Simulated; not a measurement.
# CH7MoN3O: a spread of methods and bases

How do the results and run time of CH7MoN3O respond when the settings are drawn wide?

Program: an electronic-structure code, Gaussian basis. Level of theory: the settings change from run to run. These are calculated values, not measurements.

## Step 1: The relaxed structure

An earlier PBE0-D4 in a triple-zeta def2 set relaxation fixed the geometry. Mo takes a core potential in def2 sets; no spin-orbit term is included.

SMILES `C[O][Mo](=[NH])(=[NH])[NH2]`, 13 atoms, charge 0, spin multiplicity 1.

Atoms are counted from 1 here; the program's logs count them from 0.

Bond lengths: C1–O2 1.402 Å, C1–H7 1.094 Å, C1–H8 1.096 Å, C1–H9 1.096 Å, O2–Mo3 1.884 Å, Mo3–N4 1.731 Å, Mo3–N5 1.732 Å, Mo3–N6 1.941 Å, N4–H10 1.010 Å, N5–H11 1.010 Å, N6–H12 1.008 Å, N6–H13 1.008 Å. Angles: O2–C1–H7 108.8°, O2–C1–H8 111.5°, O2–C1–H9 110.9°, H7–C1–H8 108.8°, H7–C1–H9 108.3°, H8–C1–H9 108.5°, C1–O2–Mo3 127.9°, O2–Mo3–N4 107.7°, O2–Mo3–N5 108.8°, O2–Mo3–N6 111.8°, N4–Mo3–N5 113.9°, N4–Mo3–N6 108.0°, N5–Mo3–N6 106.7°, Mo3–N4–H10 154.9°, Mo3–N5–H11 154.8°, Mo3–N6–H12 122.9°, Mo3–N6–H13 123.1°, H12–N6–H13 111.4°.

## Step 2: revPBE0/def2-mTZVP

This run has charge +1, multiplicity 2.

The input, in.yaml:

```yaml
crystal:
  periodic: [false, false, false]
  atoms:
    - {symbol: C, position_ang: [-0.118321, -1.914449, 1.221685]}
    - {symbol: O, position_ang: [0.736393, -1.026764, 0.552024]}
    - {symbol: Mo, position_ang: [0.263974, 0.455105, -0.511558]}
    - {symbol: N, position_ang: [1.607187, 0.810599, -1.544375]}
    - {symbol: N, position_ang: [-1.198101, 0.087523, -1.364605]}
    - {symbol: N, position_ang: [-0.097642, 2.029520, 0.565073]}
    - {symbol: H, position_ang: [0.443221, -2.817953, 1.478390]}
    - {symbol: H, position_ang: [-0.973943, -2.195304, 0.596990]}
    - {symbol: H, position_ang: [-0.496611, -1.468900, 2.149256]}
    - {symbol: H, position_ang: [2.064378, 0.954194, -2.433287]}
    - {symbol: H, position_ang: [-1.764157, -0.054265, -2.189565]}
    - {symbol: H, position_ang: [-1.030565, 2.352030, 0.768299]}
    - {symbol: H, position_ang: [0.584590, 2.753864, 0.726474]}
basis:
  gaussian: {orbitals: def2-mTZVP}
total_charge: 1
magnetization: {spin_polarized: true, initial_magnetization: 1}
hamiltonian: {xc: {name: revPBE0}}
output: {forces: true}
```

Run with:

```console
$ dft run in.yaml --threads 4 --pin off --events-out ev --progress --plain --max-ram 11315MiB
```

The log of the run (excerpt; [...] marks lines left out):

```text
Functional definition: revPBE0
  name "revPBE0"
  cite "Zhang & Yang, Phys. Rev. Lett. 80, 890 (1998) doi:10.1103/PhysRevLett.80.890"
  cite "Adamo & Barone, J. Chem. Phys. 110, 6158 (1999) doi:10.1063/1.478522"
  cite "Perdew, Burke & Ernzerhof, Phys. Rev. Lett. 77, 3865 (1996) doi:10.1103/PhysRevLett.77.3865"
[...]
1484 factors; integrals over basis functions are off by at most 1.0e-3 eV
[...]
mean field -9515.80420149 eV, -349.6993543609 hartree, gradient 2.1e-5 eV, S^2 0.825327; 6 other end points of the search recorded, 0 dependent functions left out
[...]
reference -9515.80425891 eV, -349.6993564713 hartree; 28, 27 occupied and 126, 127 virtual orbitals, 1484 factors
Total energy: -9515.80425891 eV, -349.6993564713 hartree
Atom 0 at    -0.118321    -1.914449     1.221685 Å, force    -0.530486    -0.799117     0.023213 eV/Å
Atom 1 at     0.736393    -1.026764     0.552024 Å, force     0.274290     0.207403     0.120877 eV/Å
Atom 2 at     0.263974     0.455105    -0.511558 Å, force    -0.254377    -1.420072     0.480123 eV/Å
Atom 3 at     1.607187     0.810599    -1.544375 Å, force     0.882834     0.639829    -0.277671 eV/Å
Atom 4 at    -1.198101     0.087523    -1.364605 Å, force    -0.487572     0.258556     0.159459 eV/Å
Atom 5 at    -0.097642     2.029520     0.565073 Å, force    -0.151349     0.670201    -0.523861 eV/Å
Atom 6 at     0.443221    -2.817953     1.478390 Å, force     0.085208     0.110405     0.052972 eV/Å
Atom 7 at    -0.973943    -2.195304     0.596990 Å, force     0.056170     0.065714     0.050925 eV/Å
Atom 8 at    -0.496611    -1.468900     2.149256 Å, force     0.162517     0.072235     0.042551 eV/Å
Atom 9 at     2.064378     0.954194    -2.433287 Å, force     0.244626    -0.026360    -0.441552 eV/Å
Atom 10 at    -1.764157    -0.054265    -2.189565 Å, force    -0.238501    -0.123032    -0.386448 eV/Å
Atom 11 at    -1.030565     2.352030     0.768299 Å, force    -0.382824     0.108866     0.322311 eV/Å
Atom 12 at     0.584590     2.753864     0.726474 Å, force     0.339464     0.235372     0.377101 eV/Å
Dipole moment:    -0.331087     0.343386    -0.027728 e Å
```

Wall time 13 s (4 threads of Arm Neoverse V2, shared host).

Largest force 1.520 eV/Å, ⟨S²⟩ 0.825.

## Step 3: PBEsol/cc-pVTZ-DK

Set apart from the defaults: high accuracy, the search for lower states set to off.

in.yaml, as its differences from that of step 2:

```diff
@@ -17,6 +17,6 @@
 basis:
-  gaussian: {orbitals: def2-mTZVP}
-total_charge: 1
-magnetization: {spin_polarized: true, initial_magnetization: 1}
-hamiltonian: {xc: {name: revPBE0}}
+  gaussian: {orbitals: cc-pVTZ-DK}
+hamiltonian: {xc: {name: PBEsol}}
+accuracy: high
+scf: {lower_state_search: off}
 output: {forces: true}
```

Launched as before.

The log of the run:

```text
Functional definition: PBEsol
  name "PBEsol"
  cite "Perdew et al., Phys. Rev. Lett. 100, 136406 (2008) doi:10.1103/PhysRevLett.100.136406"
  cite "Perdew, Burke & Ernzerhof, Phys. Rev. Lett. 77, 3865 (1996) doi:10.1103/PhysRevLett.77.3865"
  parent pbesol
  exchange = pbesol_x
  correlation = pbesol_c
these checks for a lower state are left out or cut short: stability, starts, cluster_reference, orbital_swaps, neighbouring_geometries, increment
5824 factors; integrals over basis functions are off by at most 2.2e-8 eV
mean field evaluation 1: about -117701.5695 eV, gradient 1.3e2 eV
mean field evaluation 2: about -117478.2874 eV, gradient 3.6e2 eV
mean field evaluation 4: about -117725.4541 eV, gradient 6.5e1 eV
mean field evaluation 8: about -117733.1198 eV, gradient 2.6e0 eV
mean field evaluation 16: about -117733.1265 eV, gradient 2.0e-3 eV
mean field -117733.12651965 eV, -4326.6125972178 hartree, gradient 6.5e-8 eV, S^2 0.000000; 0 other end points of the search recorded, 0 dependent functions left out
the calculation of the forces begins
reference -117733.12652807 eV, -4326.6125975271 hartree; 42, 42 occupied and 283, 283 virtual orbitals, 5824 factors
Total energy: -117733.12652807 eV, -4326.6125975271 hartree
Relativity: scalar
Atom 0 at    -0.118321    -1.914449     1.221685 Å, force     0.053076     0.085812    -0.051567 eV/Å
Atom 1 at     0.736393    -1.026764     0.552024 Å, force     0.237717    -0.011793    -0.026459 eV/Å
Atom 2 at     0.263974     0.455105    -0.511558 Å, force    -0.003122     0.015028     0.581040 eV/Å
Atom 3 at     1.607187     0.810599    -1.544375 Å, force     0.353467     0.071533     0.032189 eV/Å
Atom 4 at    -1.198101     0.087523    -1.364605 Å, force    -0.320933    -0.076543     0.087981 eV/Å
Atom 5 at    -0.097642     2.029520     0.565073 Å, force     0.078177    -0.325546    -0.079902 eV/Å
Atom 6 at     0.443221    -2.817953     1.478390 Å, force     0.163062    -0.281332     0.084975 eV/Å
Atom 7 at    -0.973943    -2.195304     0.596990 Å, force    -0.263774    -0.081300    -0.187156 eV/Å
Atom 8 at    -0.496611    -1.468900     2.149256 Å, force    -0.118318     0.120357     0.277045 eV/Å
Atom 9 at     2.064378     0.954194    -2.433287 Å, force     0.236824     0.074610    -0.458457 eV/Å
Atom 10 at    -1.764157    -0.054265    -2.189565 Å, force    -0.298402    -0.078636    -0.431143 eV/Å
Atom 11 at    -1.030565     2.352030     0.768299 Å, force    -0.447069     0.145747     0.095862 eV/Å
Atom 12 at     0.584590     2.753864     0.726474 Å, force     0.329295     0.342064     0.075592 eV/Å
Dipole moment:    -0.273735     0.168867    -0.032544 e Å
Checks for a lower state left out: stability, starts, cluster_reference, orbital_swaps, neighbouring_geometries, increment
```

Run time: 54 s. Hardware: 4 threads of Arm Neoverse V2, shared host; peak memory 2.6 GiB.

Largest force 0.581 eV/Å, dipole 1.55 D.

## Step 4: r2SCAN0/x2c-TZVPPall

Options: a point charge of 2.00 e beside it, D3(BJ) dispersion, the search for lower states set to off.

in.yaml, as its differences from that of step 3:

```diff
@@ -17,5 +17,4 @@
 basis:
-  gaussian: {orbitals: cc-pVTZ-DK}
-hamiltonian: {xc: {name: PBEsol}}
-accuracy: high
+  gaussian: {orbitals: x2c-TZVPPall, point_charges: [{charge: 2.00, position_ang: [5.069, 0.207, -0.246]}]}
+hamiltonian: {xc: {name: r2SCAN0}, dispersion: d3bj}
 scf: {lower_state_search: off}
```

Launched as before.

The log of the run (excerpt; [...] marks lines left out):

```text
Warning: the engine holds no damping parameters fitted to this dispersion correction and functional, so the run takes those fitted to r2scan0 beside the three-body term, which d3bj leaves out (hamiltonian.dispersion, under Limitations)
Functional definition: r2SCAN0
  name "r2SCAN0"
  cite "Bursch, Neugebauer, Ehlert & Grimme, J. Chem. Phys. 156, 134105 (2022) doi:10.1063/5.0086040"
  cite "Furness, Kaplan, Ning, Perdew & Sun, J. Phys. Chem. Lett. 11, 8208 (2020) doi:10.1021/acs.jpclett.0c02405"
  cite "Furness, Kaplan, Ning, Perdew & Sun, J. Phys. Chem. Lett. 11, 9248 (2020) doi:10.1021/acs.jpclett.0c03077"
  parent r2scan
[...]
1818 factors; their error is unknown
[...]
mean field -117838.33868842 eV, -4330.4790731049 hartree, gradient 5.0e-6 eV, S^2 0.000000; 0 other end points of the search recorded, 0 dependent functions left out
[...]
reference -117838.33871378 eV, -4330.4790740367 hartree; 42, 42 occupied and 290, 290 virtual orbitals, 1818 factors
[...]
Atom 3 at     1.607187     0.810599    -1.544375 Å, force     2.850072     0.087044    -0.653818 eV/Å
Atom 4 at    -1.198101     0.087523    -1.364605 Å, force     1.393249     0.311113     0.538513 eV/Å
Atom 5 at    -0.097642     2.029520     0.565073 Å, force     0.167593    -0.407848    -0.257749 eV/Å
Atom 6 at     0.443221    -2.817953     1.478390 Å, force    -0.131732     0.199904    -0.078328 eV/Å
Atom 7 at    -0.973943    -2.195304     0.596990 Å, force     0.248049     0.090717     0.104849 eV/Å
Atom 8 at    -0.496611    -1.468900     2.149256 Å, force     0.119284    -0.056928    -0.251421 eV/Å
Atom 9 at     2.064378     0.954194    -2.433287 Å, force    -0.631003     0.092880    -0.138711 eV/Å
Atom 10 at    -1.764157    -0.054265    -2.189565 Å, force    -0.123387     0.004298     0.106652 eV/Å
Atom 11 at    -1.030565     2.352030     0.768299 Å, force     0.099673    -0.007602    -0.013421 eV/Å
Atom 12 at     0.584590     2.753864     0.726474 Å, force    -0.219795    -0.080071    -0.007108 eV/Å
Dipole moment:    -1.351631     0.110855     0.016627 e Å
Checks for a lower state left out: stability, starts, cluster_reference, orbital_swaps, neighbouring_geometries, increment
```

It took 16 s on 4 threads of Arm Neoverse V2, shared host; peak memory 1.4 GiB.

Largest force 2.925 eV/Å, dipole 6.51 D.

## Step 5: revPBE/ANO-RCC-VTZP

Options: multiplicity 3, atoms shaken by 0.08 Å, D3(BJ) dispersion, high accuracy.

The input, in.yaml:

```yaml
crystal:
  periodic: [false, false, false]
  atoms:
    - {symbol: C, position_ang: [-0.151856, -2.090934, 1.281633]}
    - {symbol: O, position_ang: [0.710627, -1.028849, 0.618413]}
    - {symbol: Mo, position_ang: [0.194811, 0.434955, -0.421516]}
    - {symbol: N, position_ang: [1.557508, 0.913823, -1.539852]}
    - {symbol: N, position_ang: [-1.293896, 0.014401, -1.301209]}
    - {symbol: N, position_ang: [-0.096915, 1.870403, 0.614774]}
    - {symbol: H, position_ang: [0.361334, -2.774808, 1.463477]}
    - {symbol: H, position_ang: [-0.919416, -2.173107, 0.627637]}
    - {symbol: H, position_ang: [-0.563252, -1.425443, 2.098588]}
    - {symbol: H, position_ang: [2.083146, 1.103359, -2.499478]}
    - {symbol: H, position_ang: [-1.708730, 0.009125, -2.158403]}
    - {symbol: H, position_ang: [-0.982976, 2.281074, 0.860799]}
    - {symbol: H, position_ang: [0.490861, 2.786937, 0.774121]}
basis:
  gaussian: {orbitals: ANO-RCC-VTZP}
magnetization: {spin_polarized: true, initial_magnetization: 2}
hamiltonian: {xc: {name: revPBE}, dispersion: d3bj}
accuracy: high
```

Launched as before.

The log of the run (excerpt; [...] marks lines left out):

```text
Functional definition: revPBE
  name "revPBE"
  cite "Zhang & Yang, Phys. Rev. Lett. 80, 890 (1998) doi:10.1103/PhysRevLett.80.890"
  cite "Perdew, Burke & Ernzerhof, Phys. Rev. Lett. 77, 3865 (1996) doi:10.1103/PhysRevLett.77.3865"
[...]
6096 factors; integrals over basis functions are off by at most 4.5e-9 eV
[...]
mean field -117829.02552343 eV, -4330.1368206040 hartree, gradient 2.3e-8 eV, S^2 2.005422; 8 other end points of the search recorded, 0 dependent functions left out
reference -117829.02553541 eV, -4330.1368210443 hartree; 43, 41 occupied and 273, 275 virtual orbitals, 6096 factors
Total energy: -117829.79169922 eV, -4330.1649770449 hartree
Relativity: scalar
```

Run time: 4.6 min. Hardware: 4 threads of Arm Neoverse V2, shared host; peak memory 4.7 GiB.

⟨S²⟩ 2.005.

## Step 6: B3LYP5/cc-pVTZ-DK

This run has multiplicity 3, coordinates scaled by 1.05, high accuracy.

The input, in.yaml:

```yaml
crystal:
  periodic: [false, false, false]
  atoms:
    - {symbol: C, position_ang: [-0.124238, -2.010172, 1.282769]}
    - {symbol: O, position_ang: [0.773212, -1.078102, 0.579625]}
    - {symbol: Mo, position_ang: [0.277173, 0.477861, -0.537136]}
    - {symbol: N, position_ang: [1.687547, 0.851129, -1.621594]}
    - {symbol: N, position_ang: [-1.258006, 0.091899, -1.432835]}
    - {symbol: N, position_ang: [-0.102525, 2.130996, 0.593327]}
    - {symbol: H, position_ang: [0.465382, -2.958851, 1.552310]}
    - {symbol: H, position_ang: [-1.022640, -2.305070, 0.626839]}
    - {symbol: H, position_ang: [-0.521442, -1.542345, 2.256719]}
    - {symbol: H, position_ang: [2.167596, 1.001903, -2.554951]}
    - {symbol: H, position_ang: [-1.852365, -0.056978, -2.299044]}
    - {symbol: H, position_ang: [-1.082093, 2.469631, 0.806714]}
    - {symbol: H, position_ang: [0.613819, 2.891558, 0.762798]}
basis:
  gaussian: {orbitals: cc-pVTZ-DK}
magnetization: {spin_polarized: true, initial_magnetization: 2}
hamiltonian: {xc: {name: B3LYP5}}
accuracy: high
output: {forces: true}
```

The command is unchanged.

The log of the run (excerpt; [...] marks lines left out):

```text
Functional definition: B3LYP5
  name "B3LYP5"
  cite "Stephens, Devlin, Chabalowski & Frisch, J. Phys. Chem. 98, 11623 (1994) doi:10.1021/j100096a001"
  cite "Becke, Phys. Rev. A 38, 3098 (1988) doi:10.1103/PhysRevA.38.3098"
  cite "Lee, Yang & Parr, Phys. Rev. B 37, 785 (1988) doi:10.1103/PhysRevB.37.785"
  cite "Vosko, Wilk & Nusair, Can. J. Phys. 58, 1200 (1980) doi:10.1139/p80-159"
[...]
5845 factors; integrals over basis functions are off by at most 2.2e-8 eV
[...]
mean field -117829.74984396 eV, -4330.1634388924 hartree, gradient 2.3e-8 eV, S^2 2.023728; 6 other end points of the search recorded, 0 dependent functions left out
[...]
reference -117829.74990091 eV, -4330.1634409852 hartree; 43, 41 occupied and 282, 284 virtual orbitals, 5845 factors
Total energy: -117829.74990091 eV, -4330.1634409852 hartree
Relativity: scalar
[...]
Atom 3 at     1.687547     0.851129    -1.621594 Å, force     1.557315     0.897855    -2.030199 eV/Å
Atom 4 at    -1.258006     0.091899    -1.432835 Å, force    -1.699584    -0.297972    -1.665406 eV/Å
Atom 5 at    -0.102525     2.130996     0.593327 Å, force    -0.102950     0.939253    -0.646610 eV/Å
Atom 6 at     0.465382    -2.958851     1.552310 Å, force    -0.730936     1.419241    -0.435835 eV/Å
Atom 7 at    -1.022640    -2.305070     0.626839 Å, force     1.320947     0.471480     0.877411 eV/Å
Atom 8 at    -0.521442    -1.542345     2.256719 Å, force     0.633490    -0.610375    -1.378919 eV/Å
Atom 9 at     2.167596     1.001903    -2.554951 Å, force    -0.882182    -0.304646     1.551899 eV/Å
Atom 10 at    -1.852365    -0.056978    -2.299044 Å, force     1.093258     0.222294     1.514966 eV/Å
Atom 11 at    -1.082093     2.469631     0.806714 Å, force     1.646362    -0.503655    -0.359653 eV/Å
Atom 12 at     0.613819     2.891558     0.762798 Å, force    -1.235884    -1.366069     0.003865 eV/Å
Dipole moment:    -0.218877     0.164934    -0.082166 e Å
```

It took 3.8 min on 4 threads of Arm Neoverse V2, shared host; peak memory 4.5 GiB.

Largest force 2.712 eV/Å, dipole 1.37 D, ⟨S²⟩ 2.024.

## Step 7: wPBEh/cc-pVTZ-DK

Options: charge -1, multiplicity 2, finite nuclei, high accuracy.

The input, in.yaml:

```yaml
crystal:
  periodic: [false, false, false]
  atoms:
    - {symbol: C, position_ang: [-0.118321, -1.914449, 1.221685]}
    - {symbol: O, position_ang: [0.736393, -1.026764, 0.552024]}
    - {symbol: Mo, position_ang: [0.263974, 0.455105, -0.511558]}
    - {symbol: N, position_ang: [1.607187, 0.810599, -1.544375]}
    - {symbol: N, position_ang: [-1.198101, 0.087523, -1.364605]}
    - {symbol: N, position_ang: [-0.097642, 2.029520, 0.565073]}
    - {symbol: H, position_ang: [0.443221, -2.817953, 1.478390]}
    - {symbol: H, position_ang: [-0.973943, -2.195304, 0.596990]}
    - {symbol: H, position_ang: [-0.496611, -1.468900, 2.149256]}
    - {symbol: H, position_ang: [2.064378, 0.954194, -2.433287]}
    - {symbol: H, position_ang: [-1.764157, -0.054265, -2.189565]}
    - {symbol: H, position_ang: [-1.030565, 2.352030, 0.768299]}
    - {symbol: H, position_ang: [0.584590, 2.753864, 0.726474]}
basis:
  gaussian: {orbitals: cc-pVTZ-DK, nuclear_model: gaussian}
total_charge: -1
magnetization: {spin_polarized: true, initial_magnetization: 1}
hamiltonian: {xc: {name: wPBEh}}
accuracy: high
output: {forces: true}
```

Same command.

The log of the run (excerpt; [...] marks lines left out):

```text
Functional definition: wPBEh
  name "wPBEh"
  cite "Heyd, Scuseria & Ernzerhof, J. Chem. Phys. 118, 8207 (2003) doi:10.1063/1.1564060"
  cite "Krukau, Vydrov, Izmaylov & Scuseria, J. Chem. Phys. 125, 224106 (2006) doi:10.1063/1.2404663"
  cite "Heyd & Scuseria, J. Chem. Phys. 120, 7274 (2004) doi:10.1063/1.1668634"
  cite "Ernzerhof & Perdew, J. Chem. Phys. 109, 3313 (1998) doi:10.1063/1.476928"
  cite "Perdew, Burke & Ernzerhof, Phys. Rev. Lett. 77, 3865 (1996) doi:10.1103/PhysRevLett.77.3865"
  parent pbe
[...]
5835 factors; integrals over basis functions are off by at most 2.0e-8 eV
156 factors; integrals over basis functions are off by at most 7.9e-10 eV
[...]
mean field -117820.50919490 eV, -4329.8238513031 hartree, gradient 5.9e-8 eV, S^2 0.755469; 10 other end points of the search recorded, 0 dependent functions left out
[...]
Atom 3 at     1.607187     0.810599    -1.544375 Å, force     2.434824     0.555681    -0.860314 eV/Å
Atom 4 at    -1.198101     0.087523    -1.364605 Å, force    -2.767570    -0.469565    -0.560992 eV/Å
Atom 5 at    -0.097642     2.029520     0.565073 Å, force    -0.106253     1.281937     0.886643 eV/Å
Atom 6 at     0.443221    -2.817953     1.478390 Å, force     0.001899    -0.182304     0.092213 eV/Å
Atom 7 at    -0.973943    -2.195304     0.596990 Å, force    -0.059091    -0.014783     0.017233 eV/Å
Atom 8 at    -0.496611    -1.468900     2.149256 Å, force    -0.160931     0.015584     0.175105 eV/Å
Atom 9 at     2.064378     0.954194    -2.433287 Å, force    -0.261304     0.096116    -0.056666 eV/Å
Atom 10 at    -1.764157    -0.054265    -2.189565 Å, force     0.227342    -0.085884    -0.017960 eV/Å
Atom 11 at    -1.030565     2.352030     0.768299 Å, force    -0.223989     0.224662    -0.185934 eV/Å
Atom 12 at     0.584590     2.753864     0.726474 Å, force    -0.115760    -0.024475     0.056629 eV/Å
Dipole moment:     0.000060    -0.204145    -0.015379 e Å
```

It took 4.3 min on 4 threads of Arm Neoverse V2, shared host; peak memory 4.7 GiB.

Largest force 2.863 eV/Å, ⟨S²⟩ 0.755.

(Continued in part 2 of 2.)
